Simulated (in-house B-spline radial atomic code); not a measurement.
# Po⁵⁶⁺: excited configurations

Wanted: excitation energies of Po⁵⁶⁺ as differences of total energies (ΔSCF).

Program: in-house B-spline radial atomic code version 1. Level of theory: Dirac-Hartree-Fock, average of configuration, Fermi nucleus, basis-set limit. These are calculated values, not measurements, unless marked.

### 1 The system

* element: polonium (Z = 84)
* charge: +56
* electrons: 28
* configuration: [Ar] 3d10
* Hamiltonian: Dirac-Coulomb
* nucleus: Fermi, rms radius 5.563 fm

The outer shells:

[Ar] 3d10
```
[Ar] core
3d [↑↓][↑↓][↑↓][↑↓][↑↓]
```

Settings, as recorded:

```ini
Z = 84
electrons = 28.0
configuration = [Ar] 3d10
hamiltonian = dirac
method = hf
spin_polarised = False
nucleus = fermi
rms_radius = 5.5628
mass_number = 209
atomic_mass = 208.982430361
speed_of_light = 137.035999084
```

This reference run was done before. Its total energy is -19693.308305 hartree, and its levels are (the highest eight at most):

| orbital | occupation | energy (eV) | <r> (bohr) |
| --- | --- | --- | --- |
| 2s1/2 | 2 | -20305.1 | 0.06448 |
| 2p1/2 | 2 | -19631.4 | 0.05284 |
| 2p3/2 | 4 | -17157.1 | 0.06190 |
| 3s1/2 | 2 | -7263.67 | 0.1645 |
| 3p1/2 | 2 | -6968.97 | 0.1551 |
| 3p3/2 | 4 | -6378.69 | 0.1701 |
| 3d3/2 | 4 | -5919.91 | 0.1472 |
| 3d5/2 | 6 | -5794.45 | 0.1517 |

### 2 Run with [Ne] 3s2 3p5 3d10 6s1

Settings: those of step 1 with these lines changed.

```diff
@@ -2,3 +2,3 @@
 electrons = 28.0
-configuration = [Ar] 3d10
+configuration = [Ne] 3s2 3p5 3d10 6s1
 hamiltonian = dirac
```

Main fields of the result record, rounded:

```text
{
  "status": "converged",
  "iterations": 8,
  "energy [hartree]": {"total": -19505.4798976, "kinetic": 23216.1751014, "nuclear": -45582.3126099, "coulomb": 3126.77268642, "exact_exchange": -266.115075539},
  "breit [hartree]": {"gaunt": 27.66495, "retardation": -2.79886, "frequency_dependence": -0.599566},
  "qed [hartree]": {"self_energy": 22.88242, "uehling": -5.03044, "wichmann_kroll": 0.2391418},
  "total_with_corrections [hartree]": -19463.0896869,
  "orbitals [hartree, bohr; first row names the columns]": [
    ["name", "occ", "eps", "<r>"],
    ["1s1/2", 2.0, -3572.5743, 0.015534],
    ["2s1/2", 2.0, -751.07777, 0.064438],
    ["2p1/2", 2.0, -726.44477, 0.052836],
    ["2p3/2", 4.0, -635.36748, 0.061902],
    ["3s1/2", 2.0, -270.0616, 0.16397],
    ["3p1/2", 1.6667, -259.6911, 0.15446],
    ["3p3/2", 3.3333, -237.84214, 0.16926],
    ["3d3/2", 4.0, -221.16165, 0.14637],
    ["3d5/2", 6.0, -216.51018, 0.15091],
    ["6s1/2", 1.0, -53.702122, 0.7966]
  ],
  "sum_r [bohr^k]": {"-1": 542.7171, "1": 3.950324, "2": 1.22235},
  "energy_minus_base [hartree]": 187.828408,
  "energy_minus_base_with_corrections [hartree]": 187.452322
}
```

It took 0.45 s on 1 thread, shared host.

energy_minus_base is the energy less that of the reference run.

### 3 [Ne] 3s2 3p5 3d10 4f1

Settings: those of step 2 with these lines changed.

```diff
@@ -2,3 +2,3 @@
 electrons = 28.0
-configuration = [Ne] 3s2 3p5 3d10 6s1
+configuration = [Ne] 3s2 3p5 3d10 4f1
 hamiltonian = dirac
```

Results of the run:

```text
{
  "status": "converged",
  "iterations": 8,
  "energy [hartree]": {"total": -19557.2595867, "kinetic": 23261.1672674, "nuclear": -45733.2852082, "coulomb": 3181.92182479, "exact_exchange": -267.06347062},
  "breit [hartree]": {"gaunt": 27.66733, "retardation": -2.803941, "frequency_dependence": -0.5998284},
  "qed [hartree]": {"self_energy": 22.8504, "uehling": -5.023698, "wichmann_kroll": 0.2388349},
  "total_with_corrections [hartree]": -19514.8980144,
  "orbitals [hartree, bohr; first row names the columns]": [
    ["name", "occ", "eps", "<r>"],
    ["1s1/2", 2.0, -3570.6313, 0.015534],
    ["2s1/2", 2.0, -749.00496, 0.064436],
    ["2p1/2", 2.0, -724.40643, 0.052832],
    ["2p3/2", 4.0, -633.31174, 0.061898],
    ["3s1/2", 2.0, -268.05419, 0.16411],
    ["3p1/2", 1.6667, -257.6865, 0.1546],
    ["3p3/2", 3.3333, -235.87817, 0.16945],
    ["3d3/2", 4.0, -219.15965, 0.14655],
    ["3d5/2", 6.0, -214.5156, 0.1511],
    ["4f5/2", 0.42857, -105.7637, 0.29401],
    ["4f7/2", 0.57143, -105.28526, 0.29641]
  ],
  "sum_r [bohr^k]": {"-1": 544.5143, "1": 3.452082, "2": 0.6120684},
  "energy_minus_base [hartree]": 136.048718,
  "energy_minus_base_with_corrections [hartree]": 135.643994
}
```

It took 0.57 s on 1 thread, shared host.

### 4 Run with [Ar] 3d9 6f1

Settings: those of step 3 with these lines changed.

```diff
@@ -2,3 +2,3 @@
 electrons = 28.0
-configuration = [Ne] 3s2 3p5 3d10 4f1
+configuration = [Ar] 3d9 6f1
 hamiltonian = dirac
```

Results of the run:

```text
{
  "status": "converged",
  "iterations": 8,
  "energy [hartree]": {"total": -19525.1472551, "kinetic": 23255.9187231, "nuclear": -45634.2690174, "coulomb": 3120.30091489, "exact_exchange": -267.097875659},
  "breit [hartree]": {"gaunt": 27.86109, "retardation": -2.828161, "frequency_dependence": -0.6164823},
  "qed [hartree]": {"self_energy": 22.89602, "uehling": -5.027314, "wichmann_kroll": 0.2390534},
  "total_with_corrections [hartree]": -19482.5904274,
  "orbitals [hartree, bohr; first row names the columns]": [
    ["name", "occ", "eps", "<r>"],
    ["1s1/2", 2.0, -3572.1693, 0.015536],
    ["2s1/2", 2.0, -751.43241, 0.064446],
    ["2p1/2", 2.0, -726.75716, 0.052801],
    ["2p3/2", 4.0, -635.7404, 0.061846],
    ["3s1/2", 2.0, -270.567, 0.16387],
    ["3p1/2", 2.0, -259.82385, 0.15444],
    ["3p3/2", 4.0, -237.91944, 0.16925],
    ["3d3/2", 3.6, -221.61792, 0.14623],
    ["3d5/2", 5.4, -216.9447, 0.15076],
    ["6f5/2", 0.42857, -46.56972, 0.81053],
    ["6f7/2", 0.57143, -46.412007, 0.81393]
  ],
  "sum_r [bohr^k]": {"-1": 543.3356, "1": 3.979538, "2": 1.267771},
  "energy_minus_base [hartree]": 168.16105,
  "energy_minus_base_with_corrections [hartree]": 167.951581
}
```

Wall time 0.67 s (1 thread, shared host).

Radial density 4πr²n(r) and radial functions P(r) = rR(r):

| r (bohr) | 4πr²n | 3d5/2 | 6f7/2 |
| --- | --- | --- | --- |
| 0.00144 | 23.51 | 0.0001 | 0.0000 |
| 0.00214 | 39.14 | 0.0004 | 0.0000 |
| 0.00320 | 61.91 | 0.0012 | 0.0000 |
| 0.00477 | 89.48 | 0.0036 | 0.0000 |
| 0.00711 | 114.3 | 0.0109 | 0.0001 |
| 0.0106 | 123.6 | 0.0322 | 0.0003 |
| 0.0158 | 113.8 | 0.0905 | 0.0014 |
| 0.0236 | 109.3 | 0.2393 | 0.0057 |
| 0.0351 | 136.5 | 0.5700 | 0.0220 |
| 0.0524 | 150.9 | 1.1926 | 0.0771 |
| 0.0781 | 115.6 | 2.0432 | 0.2296 |
| 0.117 | 120.4 | 2.6479 | 0.5421 |
| 0.174 | 103.2 | 2.2899 | 0.8304 |
| 0.259 | 24.94 | 1.1141 | 0.4063 |
| 0.386 | 1.610 | 0.2295 | -0.8251 |
| 0.576 | 0.06892 | 0.0129 | -0.2660 |
| 0.859 | 1.939 | 0.0001 | 1.3905 |
| 1.28 | 0.2778 | 0.0000 | 0.5308 |
| 1.91 | 0.0003377 | 0.0000 | 0.0186 |
| 2.85 | 1.364e-09 | 0.0000 | 0.0000 |

Clear maxima of the radial density (full grid of the record): 0.011, 0.052, 0.14, 0.86 bohr.

### 5 Run with [Ne] 3s2 3p5 3d10 6p1

Settings: those of step 4 with these lines changed.

```diff
@@ -2,3 +2,3 @@
 electrons = 28.0
-configuration = [Ar] 3d9 6f1
+configuration = [Ne] 3s2 3p5 3d10 6p1
 hamiltonian = dirac
```

Results of the run:

```text
{
  "status": "converged",
  "iterations": 8,
  "energy [hartree]": {"total": -19502.9234126, "kinetic": 23209.856503, "nuclear": -45572.8802238, "coulomb": 3126.18308285, "exact_exchange": -266.082774687},
  "breit [hartree]": {"gaunt": 27.67468, "retardation": -2.801775, "frequency_dependence": -0.6016016},
  "qed [hartree]": {"self_energy": 22.85614, "uehling": -5.024189, "wichmann_kroll": 0.2388627},
  "total_with_corrections [hartree]": -19460.5487756,
  "orbitals [hartree, bohr; first row names the columns]": [
    ["name", "occ", "eps", "<r>"],
    ["1s1/2", 2.0, -3572.5797, 0.015534],
    ["2s1/2", 2.0, -751.08153, 0.06444],
    ["2p1/2", 2.0, -726.46185, 0.052836],
    ["2p3/2", 4.0, -635.38594, 0.061902],
    ["3s1/2", 2.0, -270.07405, 0.16398],
    ["3p1/2", 1.6667, -259.71959, 0.15446],
    ["3p3/2", 3.3333, -237.87098, 0.16926],
    ["3d3/2", 4.0, -221.18775, 0.14638],
    ["3d5/2", 6.0, -216.53651, 0.15091],
    ["6p1/2", 0.33333, -52.465613, 0.79835],
    ["6p3/2", 0.66667, -50.485701, 0.83037]
  ],
  "sum_r [bohr^k]": {"-1": 542.6047, "1": 3.97346, "2": 1.266753},
  "energy_minus_base [hartree]": 190.384893,
  "energy_minus_base_with_corrections [hartree]": 189.993233
}
```

It took 0.49 s on 1 thread, shared host.

### 6 Run with [Ar] 3d9 7d1

Settings: those of step 5 with these lines changed.

```diff
@@ -2,3 +2,3 @@
 electrons = 28.0
-configuration = [Ne] 3s2 3p5 3d10 6p1
+configuration = [Ar] 3d9 7d1
 hamiltonian = dirac
```

Results of the run:

```text
{
  "status": "converged",
  "iterations": 8,
  "energy [hartree]": {"total": -19513.895307, "kinetic": 23244.9234792, "nuclear": -45600.2863756, "coulomb": 3108.45653092, "exact_exchange": -266.988941495},
  "breit [hartree]": {"gaunt": 27.86685, "retardation": -2.828903, "frequency_dependence": -0.6165669},
  "qed [hartree]": {"self_energy": 22.8964, "uehling": -5.0273, "wichmann_kroll": 0.2390528},
  "total_with_corrections [hartree]": -19471.3331872,
  "orbitals [hartree, bohr; first row names the columns]": [
    ["name", "occ", "eps", "<r>"],
    ["1s1/2", 2.0, -3572.574, 0.015536],
    ["2s1/2", 2.0, -751.86368, 0.064447],
    ["2p1/2", 2.0, -727.1816, 0.052803],
    ["2p3/2", 4.0, -636.17044, 0.061848],
    ["3s1/2", 2.0, -271.00839, 0.16386],
    ["3p1/2", 2.0, -260.26551, 0.15442],
    ["3p3/2", 4.0, -238.3573, 0.16923],
    ["3d3/2", 3.6, -222.05997, 0.14621],
    ["3d5/2", 5.4, -217.38649, 0.15074],
    ["7d3/2", 0.4, -35.392952, 1.1554],
    ["7d5/2", 0.6, -35.117107, 1.165]
  ],
  "sum_r [bohr^k]": {"-1": 542.931, "1": 4.327983, "2": 2.033922},
  "energy_minus_base [hartree]": 179.412998,
  "energy_minus_base_with_corrections [hartree]": 179.208821
}
```

Wall time 0.51 s (1 thread, shared host).

### 7 All configurations in order

| net move | configuration | energy above the reference (eV) | with Breit, QED, recoil (eV) | largest <r> (bohr) |
| --- | --- | --- | --- | --- |
| 3p → 4f | [Ne] 3s2 3p5 3d10 4f1 | 3702.07 | 3691.06 | 0.296 |
| 3d → 6f | [Ar] 3d9 6f1 | 4575.90 | 4570.20 | 0.814 |
| 3d → 7d | [Ar] 3d9 7d1 | 4882.08 | 4876.52 | 1.16 |
| 3p → 6s | [Ne] 3s2 3p5 3d10 6s1 | 5111.07 | 5100.84 | 0.797 |
| 3p → 6p | [Ne] 3s2 3p5 3d10 6p1 | 5180.64 | 5169.98 | 0.830 |

Quantum defects of the promoted electron, δ = n − ζ/√(−2ε) with ζ = 57 and ε its orbital energy in hartree:

| promotion | δ |
| --- | --- |
| 3p → 4f | 0.076 |
| 3d → 6f | 0.088 |
| 3d → 7d | 0.209 |
| 3p → 6s | 0.500 |
| 3p → 6p | 0.364 |

The energies run from 3702.07 eV (3p → 4f) to 5180.64 eV (3p → 6p). Of those tabulated, the defect is largest for 6s (0.50) and least for 4f (0.08). Two partly filled shells share a symmetry and can mix in the average, which may lower the energy, for: 3d → 7d; 3p → 6p. These are averages over configurations, without correlation, not spectroscopic levels.
